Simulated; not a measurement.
**HfO2: a test of stability by relaxation**

This session takes HfO2 and sets out to break the symmetry and see whether a relaxation comes back.

Method: DFT PBE, scalar-relativistic, plane waves, PAW.

2 further runs of the same task are left out: 2 set aside as unsound or not needed.

## Step 1: The structure to begin with

It takes space group Pca2_1 (No. 29, orthorhombic). Conventional cell: a = 5.294 Å, b = 5.069 Å, c = 5.101 Å, α = 90.00°, β = 90.00°, γ = 90.00°. Hf (site symmetry 1) is surrounded by 7 O at 2.04 to 2.28 Å. Around O (site symmetry 1) lie 3 Hf at 2.04 to 2.16 Å. O (site symmetry 1) has 4 Hf at 2.13 to 2.28 Å as nearest neighbours.

Coordinates:

```cif
data_structure
_symmetry_space_group_name_H-M 'Pca2_1'
_symmetry_Int_Tables_number 29
_cell_length_a 5.2938
_cell_length_b 5.0692
_cell_length_c 5.1010
_cell_angle_alpha 90.000
_cell_angle_beta 90.000
_cell_angle_gamma 90.000
_cell_volume 136.89
loop_
_atom_site_label
_atom_site_type_symbol
_atom_site_symmetry_multiplicity
_atom_site_Wyckoff_symbol
_atom_site_fract_x
_atom_site_fract_y
_atom_site_fract_z
_atom_site_occupancy
Hf1 Hf 4 a 0.03262 0.26629 0.23999 1
O1 O 4 a 0.36539 0.06760 0.38315 1
O2 O 4 a 0.72918 0.46281 0.48986 1
```

It goes back to an entry of the Materials Project, which need not be the stable form.

It is the result of an earlier relaxation at this level (volume 11.41 Å³/atom; gap on the mesh: 4.37 eV).

## Step 2: Zero of the scan

input.yaml

```yaml
crystal:
  lattice:
    - [5.293802896, 0.0, 0.0]
    - [0.0, 5.0692310269, 0.0]
    - [0.0, 0.0, 5.1009634354]
  atoms:
    - { symbol: Hf, position: [0.0326151388, 0.2662882046, 0.2399856306] }
    - { symbol: Hf, position: [0.4673848612, 0.2662882046, 0.7399856306] }
    - { symbol: Hf, position: [0.5326151388, 0.7337117954, 0.2399856306] }
    - { symbol: Hf, position: [0.9673848612, 0.7337117954, 0.7399856306] }
    - { symbol: O, position: [0.3653937384, 0.0675958046, 0.3831527449] }
    - { symbol: O, position: [0.1346062616, 0.0675958046, 0.8831527449] }
    - { symbol: O, position: [0.7291834888, 0.4628122349, 0.4898616244] }
    - { symbol: O, position: [0.7708165112, 0.4628122349, 0.9898616244] }
    - { symbol: O, position: [0.2708165112, 0.5371877651, 0.9898616244] }
    - { symbol: O, position: [0.2291834888, 0.5371877651, 0.4898616244] }
    - { symbol: O, position: [0.8653937384, 0.9324041954, 0.3831527449] }
    - { symbol: O, position: [0.6346062616, 0.9324041954, 0.8831527449] }
basis:
  ecutwfc: 420
kpoints:
  mp_grid: { grid: [4, 4, 4] }
hamiltonian:
  xc: pbe
scf:
  occupations: { method: gaussian, width: 0.05 }
output:
  forces: true
  stress: true
  eigenvalues: true
```

Launch:

```
dft run input.yaml --threads 2 --pin off --max-ram 5120MiB --backend cpu --events-out ev --progress --plain --runs-dir out
```

The program printed, cut to the lines that bear on the results:

```text
Warning: RAYON_NUM_THREADS=2 ignored (pool sized by the plan → 2); use --threads N
[...]
Pseudopotentials: kind: paw
Pseudopotential: Hf, paw, valence charge 26, recommended cutoff 420 eV (normal), Hf.paw
Pseudopotential: O, paw, valence charge 6, recommended cutoff 420 eV (normal), O.paw
Functional definition: PBE
[...]
Crystal: 12 atoms, lattice volume = 136.887 Å³
Basis set: ecut = 420 eV, 2657 PW (Γ), exchange–correlation on 72×72×72 points (8 copies of the dense FFT grid, shifted against one another)
Bands: 92, of which v1, the nominal top of the filled ones, is band 76 counted from 1 (75 counted from 0)
Symmetry: 4 space group operations
Space group: Pca21 (ITA 29), of the structure as read, at distance tolerance 5.2e-5 Å
[...]
E sigma→0 (E₀):  -67446.398486 eV
Fermi energy:    16.678748 eV
[...]
--- Forces (eV/Å), atoms counted from 1 ---
  atom   1  Hf    -0.00062926     0.00244894     0.00020619
  atom   2  Hf     0.00062926     0.00244894     0.00020619
  atom   3  Hf    -0.00062926    -0.00244894     0.00020619
  atom   4  Hf     0.00062926    -0.00244894     0.00020619
  atom   5  O      0.00052797     0.00032499     0.00083588
  atom   6  O     -0.00052797     0.00032499     0.00083588
  atom   7  O      0.00003207    -0.00047807    -0.00102738
  atom   8  O     -0.00003207    -0.00047807    -0.00102738
[...]
--- Stress (GPa, compression-positive) ---
        0.023377       0.000000      -0.000000
        0.000000       0.013923       0.000000
       -0.000000       0.000000       0.030572
  P = ⅓ Tr σ = 0.0226 GPa (0.226 kbar)
--- Band table (eV; the first three rows and the last of 27) ---
[...]
```

It took 7.1 s on 2 threads of Intel Xeon Platinum 8488C (Sapphire Rapids), shared host; peak memory 0.6 GiB.

The reference gives a free energy of -67446.3985 eV, pressure 0.02 GPa, largest force 0.003 eV/Å and gap on the mesh 4.41 eV.

## Step 3: Breaking the symmetry

All atoms moved at random, sigma 0.02 Å a component, cell strained at random, sigma 0.03. Displacements in the unstrained cell, with the mean shift removed:

```csv
atom,ux (Å),uy (Å),uz (Å)
Hf1,0.007,-0.003,-0.019
Hf2,-0.006,0.005,0.036
Hf3,-0.004,0.016,-0.011
Hf4,-0.057,0.017,0.003
O5,0.020,0.022,-0.020
O6,0.005,-0.023,-0.018
O7,0.012,0.004,0.006
O8,-0.017,-0.011,-0.002
O9,-0.001,-0.002,0.030
O10,0.024,0.003,0.019
O11,-0.003,-0.006,0.002
O12,0.019,-0.023,-0.027
```

Strain (xx, yy, zz, yz, xz, xy; engineering shear): (-0.0611, 0.0031, -0.0027, -0.0017, 0.0160, 0.0642).

## Step 4: The disturbed cell, one point

input.yaml

```yaml
crystal:
  lattice:
    - [4.9704361021, 0.1698235957, 0.0423805078]
    - [0.162619398, 5.0848861559, -0.0042981082]
    - [0.0408366962, -0.0043250135, 5.087304098]
  atoms:
    - { symbol: Hf, position: [0.0340109502, 0.2656784803, 0.2362001209] }
    - { symbol: Hf, position: [0.4663248321, 0.2673235726, 0.7471183725] }
    - { symbol: Hf, position: [0.5318093851, 0.7368388516, 0.2377742632] }
    - { symbol: Hf, position: [0.9566413729, 0.7371090506, 0.7406490233] }
    - { symbol: O, position: [0.3691029975, 0.0718893822, 0.3793175456] }
    - { symbol: O, position: [0.1356100079, 0.0630603203, 0.879661716] }
    - { symbol: O, position: [0.7315020178, 0.4636287678, 0.4911119582] }
    - { symbol: O, position: [0.7675491306, 0.460666517, 0.9895382129] }
    - { symbol: O, position: [0.2706441848, 0.5368798071, 0.9957216679] }
    - { symbol: O, position: [0.2336803956, 0.5378204162, 0.4934927091] }
    - { symbol: O, position: [0.86484093, 0.9312321952, 0.3835523375] }
    - { symbol: O, position: [0.6382837956, 0.9278726391, 0.8778620726] }
basis:
  ecutwfc: 420
kpoints:
  mp_grid: { grid: [4, 4, 4] }
hamiltonian:
  xc: pbe
scf:
  occupations: { method: gaussian, width: 0.05 }
output:
  forces: true
  stress: true
  eigenvalues: true
```

Launch:

```
dft run input.yaml --threads 2 --pin off --max-ram 5120MiB --backend cpu --events-out ev --progress --plain --runs-dir out
```

The program printed, cut to the lines that bear on the results:

```text
Warning: RAYON_NUM_THREADS=2 ignored (pool sized by the plan → 2); use --threads N
[...]
[... 4 set-up lines as earlier in the session ...]
[...]
Crystal: 12 atoms, lattice volume = 128.428 Å³
[...]
  atom   5  O      0.10912149     0.37280853     0.53887169
  atom   6  O      0.04484215     0.28744241     0.05557285
  atom   7  O      0.25510964    -0.05791365     0.05508513
  atom   8  O     -0.21079381    -0.19945644    -0.64992519
[...]
--- Stress (GPa, compression-positive) ---
       32.568569     -13.092379      -3.041905
      -13.092378      13.269699       1.185217
       -3.041905       1.185217      11.558198
  P = ⅓ Tr σ = 19.1322 GPa (191.322 kbar)
--- Band table (eV; the first three rows and the last of 36) ---
[...]
```

Wall time 10 s (2 threads of Intel Xeon Platinum 8488C (Sapphire Rapids), shared host); peak memory 0.66 GiB.

[end of part 1 of 3]
